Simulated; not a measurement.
# C2H10AsNSi: a spread of methods and bases

How do the results and run time of C2H10AsNSi respond when the settings are drawn wide?

Method: the settings change from run to run; program: unnamed code, Gaussian basis.

### 1 The geometry

The structure was relaxed beforehand with PBE0-D4 in a triple-zeta def2 set.

SMILES `CN(C)[AsH][SiH3]`, 15 atoms, charge 0, spin multiplicity 1.

Atoms are counted from 1 here; the program's logs count them from 0.

Bond lengths: C1–N2 1.447 Å, C1–H6 1.095 Å, C1–H7 1.104 Å, C1–H8 1.092 Å, N2–C3 1.449 Å, N2–As4 1.895 Å, C3–H9 1.093 Å, C3–H10 1.095 Å, C3–H11 1.103 Å, As4–Si5 2.373 Å, As4–H12 1.526 Å, Si5–H13 1.487 Å, Si5–H14 1.489 Å, Si5–H15 1.484 Å. Angles: N2–C1–H6 109.0°, N2–C1–H7 113.8°, N2–C1–H8 110.2°, H6–C1–H7 107.5°, H6–C1–H8 107.9°, H7–C1–H8 108.3°, C1–N2–C3 111.4°, C1–N2–As4 112.6°, C3–N2–As4 110.3°, N2–C3–H9 110.4°, N2–C3–H10 109.1°, N2–C3–H11 113.8°, H9–C3–H10 107.5°, H9–C3–H11 108.1°, H10–C3–H11 107.8°, N2–As4–Si5 92.5°, N2–As4–H12 94.7°, Si5–As4–H12 91.0° and more.

### 2 HSE06/cc-pVDZ

Options: D3(BJ) dispersion.

Input file in.yaml:

```yaml
crystal:
  periodic: [false, false, false]
  atoms:
    - {symbol: C, position_ang: [-1.534886, -0.021423, 1.226403]}
    - {symbol: N, position_ang: [-0.313404, 0.169620, 0.474941]}
    - {symbol: C, position_ang: [0.740012, 0.712273, 1.309088]}
    - {symbol: As, position_ang: [0.275140, -1.418921, -0.375103]}
    - {symbol: Si, position_ang: [0.977741, -0.245202, -2.313556]}
    - {symbol: H, position_ang: [-1.837439, 0.935822, 1.664442]}
    - {symbol: H, position_ang: [-1.441522, -0.748913, 2.051498]}
    - {symbol: H, position_ang: [-2.336945, -0.355379, 0.565191]}
    - {symbol: H, position_ang: [1.650455, 0.862936, 0.723416]}
    - {symbol: H, position_ang: [0.427849, 1.690235, 1.689581]}
    - {symbol: H, position_ang: [0.991952, 0.077837, 2.175805]}
    - {symbol: H, position_ang: [-1.075212, -1.724725, -1.017332]}
    - {symbol: H, position_ang: [2.103619, 0.644529, -1.922813]}
    - {symbol: H, position_ang: [1.471289, -1.204767, -3.339478]}
    - {symbol: H, position_ang: [-0.120448, 0.575378, -2.882882]}
basis:
  gaussian: {orbitals: cc-pVDZ}
hamiltonian: {xc: {name: HSE06}, dispersion: d3bj}
output: {forces: true}
```

The run is started by

```console
dft run in.yaml --threads 4 --pin off --events-out ev --progress --plain --max-ram 11315MiB
```

The program printed, shortened:

```text
Functional definition: HSE06
  name "HSE06"
  cite "Heyd, Scuseria & Ernzerhof, J. Chem. Phys. 118, 8207 (2003) doi:10.1063/1.1564060"
  cite "Krukau, Vydrov, Izmaylov & Scuseria, J. Chem. Phys. 125, 224106 (2006) doi:10.1063/1.2404663"
  cite "Heyd & Scuseria, J. Chem. Phys. 120, 7274 (2004) doi:10.1063/1.1668634"
  cite "Ernzerhof & Perdew, J. Chem. Phys. 109, 3313 (1998) doi:10.1063/1.476928"
  cite "Perdew, Burke & Ernzerhof, Phys. Rev. Lett. 77, 3865 (1996) doi:10.1103/PhysRevLett.77.3865"
  parent pbe
[...]
  # The whole range is PBE's own exchange, as in plane waves. The composition of these papers is wPBEh.
[...]
1340 factors; integrals over basis functions are off by at most 1.0e-3 eV
119 factors; integrals over basis functions are off by at most 3.9e-7 eV
[...]
mean field -72429.17477964 eV, -2661.7230788940 hartree, gradient 6.0e-5 eV, S^2 0.000000; 0 other end points of the search recorded, 0 dependent functions left out
[...]
reference -72429.17482087 eV, -2661.7230804091 hartree; 38, 38 occupied and 99, 99 virtual orbitals, 1340 factors
Total energy: -72429.45064975 eV, -2661.7332169333 hartree
Atom 0 at    -1.534886    -0.021423     1.226403 Å, force     0.193952    -0.008275    -0.066314 eV/Å
Atom 1 at    -0.313404     0.169620     0.474941 Å, force    -0.083419     0.301066    -0.083665 eV/Å
Atom 2 at     0.740012     0.712273     1.309088 Å, force    -0.149428    -0.134129    -0.051871 eV/Å
Atom 3 at     0.275140    -1.418921    -0.375103 Å, force     0.167419    -0.387743    -0.001025 eV/Å
Atom 4 at     0.977741    -0.245202    -2.313556 Å, force    -0.060559    -0.041121     0.078388 eV/Å
Atom 5 at    -1.837439     0.935822     1.664442 Å, force    -0.081073     0.250544     0.111425 eV/Å
Atom 6 at    -1.441522    -0.748913     2.051498 Å, force    -0.008252    -0.182086     0.227253 eV/Å
Atom 7 at    -2.336945    -0.355379     0.565191 Å, force    -0.223454    -0.081465    -0.177865 eV/Å
Atom 8 at     1.650455     0.862936     0.723416 Å, force     0.238841     0.049417    -0.152154 eV/Å
Atom 9 at     0.427849     1.690235     1.689581 Å, force    -0.078384     0.262061     0.095245 eV/Å
Atom 10 at     0.991952     0.077837     2.175805 Å, force     0.089743    -0.139556     0.244055 eV/Å
Atom 11 at    -1.075212    -1.724725    -1.017332 Å, force    -0.083164    -0.014922    -0.035231 eV/Å
Atom 12 at     2.103619     0.644529    -1.922813 Å, force     0.170369     0.139039     0.062297 eV/Å
Atom 13 at     1.471289    -1.204767    -3.339478 Å, force     0.078758    -0.142848    -0.160055 eV/Å
Atom 14 at    -0.120448     0.575378    -2.882882 Å, force    -0.171349     0.130019    -0.090483 eV/Å
Dipole moment:    -0.081818     0.039826     0.130752 e Å
```

It took 1.8 s on 4 threads of AMD EPYC 9R45, shared host; peak memory 0.42 GiB.

Largest force 0.422 eV/Å, dipole 0.77 D.

### 3 B97M-V/aug-pcseg-2

This run has coordinates scaled by 0.96, the search for lower states set to full.

Input file in.yaml:

```yaml
crystal:
  periodic: [false, false, false]
  atoms:
    - {symbol: C, position_ang: [-1.473490, -0.020566, 1.177347]}
    - {symbol: N, position_ang: [-0.300868, 0.162835, 0.455943]}
    - {symbol: C, position_ang: [0.710412, 0.683782, 1.256724]}
    - {symbol: As, position_ang: [0.264134, -1.362164, -0.360099]}
    - {symbol: Si, position_ang: [0.938632, -0.235394, -2.221014]}
    - {symbol: H, position_ang: [-1.763942, 0.898389, 1.597864]}
    - {symbol: H, position_ang: [-1.383861, -0.718956, 1.969438]}
    - {symbol: H, position_ang: [-2.243468, -0.341163, 0.542583]}
    - {symbol: H, position_ang: [1.584436, 0.828418, 0.694479]}
    - {symbol: H, position_ang: [0.410735, 1.622626, 1.621998]}
    - {symbol: H, position_ang: [0.952274, 0.074723, 2.088772]}
    - {symbol: H, position_ang: [-1.032203, -1.655736, -0.976639]}
    - {symbol: H, position_ang: [2.019474, 0.618748, -1.845900]}
    - {symbol: H, position_ang: [1.412437, -1.156576, -3.205899]}
    - {symbol: H, position_ang: [-0.115631, 0.552363, -2.767567]}
basis:
  gaussian: {orbitals: aug-pcseg-2}
hamiltonian: {xc: {name: B97M-V}}
scf: {lower_state_search: full}
output: {forces: true}
```

Launched as before.

The program printed, shortened:

```text
Functional definition: B97M-V
  name "B97M-V"
  cite "Mardirossian & Head-Gordon, J. Chem. Phys. 142, 074111 (2015) doi:10.1063/1.4907719"
  cite "Becke, J. Chem. Phys. 107, 8554 (1997) doi:10.1063/1.475007"
  cite "Vydrov & Van Voorhis, J. Chem. Phys. 133, 244103 (2010) doi:10.1063/1.3521275"
  # Of w^i u^j: cxij and so on, Table III.
[...]
  gx(w, u) = cx00 + cx01*u + cx02*u^2 + (cx10 + cx11*u)*w
  gss(w, u) = css00 + css02*u^2 + css10*w + (css32*w^3 + css42*w^4)*u^2
  gos(w, u) = cos00 + cos01*u + cos03*u^3 + cos10*w + cos32*w^3*u^2
[...]
      + integral(e_c_pw_mod_opposite_spin*gos(b97_w_opposite, b97_u_opposite)) + vv10(b, c)
1976 factors; their error is unknown
[...]
mean field -72433.87855167 eV, -2661.8959393276 hartree, gradient 4.9e-5 eV, S^2 0.000000; 0 other end points of the search recorded, 0 dependent functions left out
[...]
Atom 5 at    -1.763942     0.898389     1.597864 Å, force    -0.485230     1.197524     0.623925 eV/Å
Atom 6 at    -1.383861    -0.718956     1.969438 Å, force     0.088654    -0.954192     1.109861 eV/Å
Atom 7 at    -2.243468    -0.341163     0.542583 Å, force    -1.138497    -0.440494    -0.758920 eV/Å
Atom 8 at     1.584436     0.828418     0.694479 Å, force     1.257975     0.245212    -0.656512 eV/Å
Atom 9 at     0.410735     1.622626     1.621998 Å, force    -0.306132     1.292476     0.557041 eV/Å
Atom 10 at     0.952274     0.074723     2.088772 Å, force     0.356561    -0.812109     1.166466 eV/Å
Atom 11 at    -1.032203    -1.655736    -0.976639 Å, force    -1.012988    -0.343962    -0.478277 eV/Å
Atom 12 at     2.019474     0.618748    -1.845900 Å, force     0.816342     0.660291     0.271392 eV/Å
Atom 13 at     1.412437    -1.156576    -3.205899 Å, force     0.366792    -0.668477    -0.764493 eV/Å
Atom 14 at    -0.115631     0.552363    -2.767567 Å, force    -0.797938     0.606669    -0.422040 eV/Å
Dipole moment:    -0.103364     0.078137     0.122410 e Å
```

It took 16 s on 4 threads of AMD EPYC 9R45, shared host; peak memory 1.4 GiB.

Largest force 2.073 eV/Å, dipole 0.86 D.

### 4 wB97X/def2-SVP

Set apart from the defaults: unrestricted orbitals, atoms shaken by 0.03 Å.

Input file in.yaml:

```yaml
crystal:
  periodic: [false, false, false]
  atoms:
    - {symbol: C, position_ang: [-1.558513, 0.018345, 1.195705]}
    - {symbol: N, position_ang: [-0.305586, 0.158984, 0.446220]}
    - {symbol: C, position_ang: [0.763760, 0.683464, 1.284134]}
    - {symbol: As, position_ang: [0.315223, -1.375107, -0.380178]}
    - {symbol: Si, position_ang: [1.006058, -0.223043, -2.317451]}
    - {symbol: H, position_ang: [-1.814027, 0.926178, 1.637714]}
    - {symbol: H, position_ang: [-1.455512, -0.824876, 2.087879]}
    - {symbol: H, position_ang: [-2.356043, -0.392990, 0.566082]}
    - {symbol: H, position_ang: [1.674769, 0.867795, 0.717954]}
    - {symbol: H, position_ang: [0.492119, 1.701258, 1.699500]}
    - {symbol: H, position_ang: [1.038019, 0.114897, 2.171453]}
    - {symbol: H, position_ang: [-1.081666, -1.724240, -1.002590]}
    - {symbol: H, position_ang: [2.164206, 0.660335, -1.849605]}
    - {symbol: H, position_ang: [1.506762, -1.214950, -3.324144]}
    - {symbol: H, position_ang: [-0.160573, 0.534455, -2.853912]}
basis:
  gaussian: {orbitals: def2-SVP}
magnetization: {spin_polarized: true, initial_magnetization: 0}
hamiltonian: {xc: {name: wB97X}}
```

Launched as before.

The program printed, shortened:

```text
Functional definition: wB97X
  name "wB97X"
  cite "Chai & Head-Gordon, J. Chem. Phys. 128, 084106 (2008) doi:10.1063/1.2834918"
  cite "Becke, J. Chem. Phys. 107, 8554 (1997) doi:10.1063/1.475007"
[...]
  # The coefficients of nought are those of the uniform gas.
[...]
      + exact_x_lr(omega)
[...]
      + integral(e_c_pw_opposite_spin*poly(b97_u_opposite, 1, cos1, cos2, cos3, cos4))
1435 factors; integrals over basis functions are off by at most 1.4e-3 eV
438 factors; integrals over basis functions are off by at most 6.5e-6 eV
[...]
mean field -72432.32786935 eV, -2661.8389528033 hartree, gradient 7.5e-5 eV, S^2 0.000000; 0 other end points of the search recorded, 0 dependent functions left out
reference -72432.32783475 eV, -2661.8389515318 hartree; 38, 38 occupied and 104, 104 virtual orbitals, 1435 factors
Total energy: -72432.32783475 eV, -2661.8389515318 hartree
```

Wall time 4.2 s (4 threads of AMD EPYC 9R45, shared host); peak memory 0.86 GiB.

⟨S²⟩ 0.000.

### 5 B3LYP/6-31G

Input file in.yaml:

```yaml
crystal:
  periodic: [false, false, false]
  atoms:
    - {symbol: C, position_ang: [-1.534886, -0.021423, 1.226403]}
    - {symbol: N, position_ang: [-0.313404, 0.169620, 0.474941]}
    - {symbol: C, position_ang: [0.740012, 0.712273, 1.309088]}
    - {symbol: As, position_ang: [0.275140, -1.418921, -0.375103]}
    - {symbol: Si, position_ang: [0.977741, -0.245202, -2.313556]}
    - {symbol: H, position_ang: [-1.837439, 0.935822, 1.664442]}
    - {symbol: H, position_ang: [-1.441522, -0.748913, 2.051498]}
    - {symbol: H, position_ang: [-2.336945, -0.355379, 0.565191]}
    - {symbol: H, position_ang: [1.650455, 0.862936, 0.723416]}
    - {symbol: H, position_ang: [0.427849, 1.690235, 1.689581]}
    - {symbol: H, position_ang: [0.991952, 0.077837, 2.175805]}
    - {symbol: H, position_ang: [-1.075212, -1.724725, -1.017332]}
    - {symbol: H, position_ang: [2.103619, 0.644529, -1.922813]}
    - {symbol: H, position_ang: [1.471289, -1.204767, -3.339478]}
    - {symbol: H, position_ang: [-0.120448, 0.575378, -2.882882]}
basis:
  gaussian: {orbitals: 6-31G}
hamiltonian: {xc: {name: B3LYP}}
```

Same command.

The program printed, shortened:

```text
Functional definition: B3LYP
  name "B3LYP"
  cite "Stephens, Devlin, Chabalowski & Frisch, J. Phys. Chem. 98, 11623 (1994) doi:10.1021/j100096a001"
  cite "Becke, Phys. Rev. A 38, 3098 (1988) doi:10.1103/PhysRevA.38.3098"
  cite "Lee, Yang & Parr, Phys. Rev. B 37, 785 (1988) doi:10.1103/PhysRevB.37.785"
  cite "Vosko, Wilk & Nusair, Can. J. Phys. 58, 1200 (1980) doi:10.1139/p80-159"
[...]
1096 factors; integrals over basis functions are off by at most 2.7e-4 eV
[...]
mean field -72434.92685152 eV, -2661.9344636364 hartree, gradient 3.9e-5 eV, S^2 0.000000; 0 other end points of the search recorded, 0 dependent functions left out
reference -72434.92712285 eV, -2661.9344736076 hartree; 38, 38 occupied and 51, 51 virtual orbitals, 1096 factors
Total energy: -72434.92712285 eV, -2661.9344736076 hartree
```

Run time: 0.85 s. Hardware: 4 threads of AMD EPYC 9R45, shared host.

### 6 revPBE0/def2-TZVP

Edit in.yaml of step 5 so:

```diff
@@ -19,3 +19,4 @@
 basis:
-  gaussian: {orbitals: 6-31G}
-hamiltonian: {xc: {name: B3LYP}}
+  gaussian: {orbitals: def2-TZVP}
+hamiltonian: {xc: {name: revPBE0}}
+output: {forces: true}
```

The command is unchanged.

The program printed, shortened:

```text
Functional definition: revPBE0
  name "revPBE0"
  cite "Zhang & Yang, Phys. Rev. Lett. 80, 890 (1998) doi:10.1103/PhysRevLett.80.890"
  cite "Adamo & Barone, J. Chem. Phys. 110, 6158 (1999) doi:10.1063/1.478522"
  cite "Perdew, Burke & Ernzerhof, Phys. Rev. Lett. 77, 3865 (1996) doi:10.1103/PhysRevLett.77.3865"
[...]
1646 factors; their error is unknown
[...]
mean field -72439.94402621 eV, -2662.1188414055 hartree, gradient 6.0e-5 eV, S^2 0.000000; 0 other end points of the search recorded, 0 dependent functions left out
[...]
reference -72439.94407444 eV, -2662.1188431780 hartree; 38, 38 occupied and 200, 200 virtual orbitals, 1646 factors
Total energy: -72439.94407444 eV, -2662.1188431780 hartree
Atom 0 at    -1.534886    -0.021423     1.226403 Å, force    -0.148679    -0.013279     0.089651 eV/Å
[...]
Atom 5 at    -1.837439     0.935822     1.664442 Å, force    -0.018937     0.013822     0.011098 eV/Å
Atom 6 at    -1.441522    -0.748913     2.051498 Å, force    -0.019690    -0.007675     0.017789 eV/Å
Atom 7 at    -2.336945    -0.355379     0.565191 Å, force    -0.022657    -0.000440     0.000386 eV/Å
Atom 8 at     1.650455     0.862936     0.723416 Å, force     0.012798     0.009208     0.012196 eV/Å
Atom 9 at     0.427849     1.690235     1.689581 Å, force     0.005903     0.023014     0.013509 eV/Å
Atom 10 at     0.991952     0.077837     2.175805 Å, force     0.017400     0.004937     0.020738 eV/Å
Atom 11 at    -1.075212    -1.724725    -1.017332 Å, force    -0.015569    -0.022889    -0.013622 eV/Å
Atom 12 at     2.103619     0.644529    -1.922813 Å, force     0.021796     0.016017    -0.013475 eV/Å
Atom 13 at     1.471289    -1.204767    -3.339478 Å, force     0.009303    -0.014167    -0.025914 eV/Å
Atom 14 at    -0.120448     0.575378    -2.882882 Å, force    -0.013656     0.016781    -0.022232 eV/Å
Dipole moment:    -0.075401     0.037474     0.134096 e Å
```

Run time: 2.8 s. Hardware: 4 threads of AMD EPYC 9R45, shared host; peak memory 0.81 GiB.

Largest force 0.176 eV/Å, dipole 0.76 D.

(Continued in part 2 of 2.)
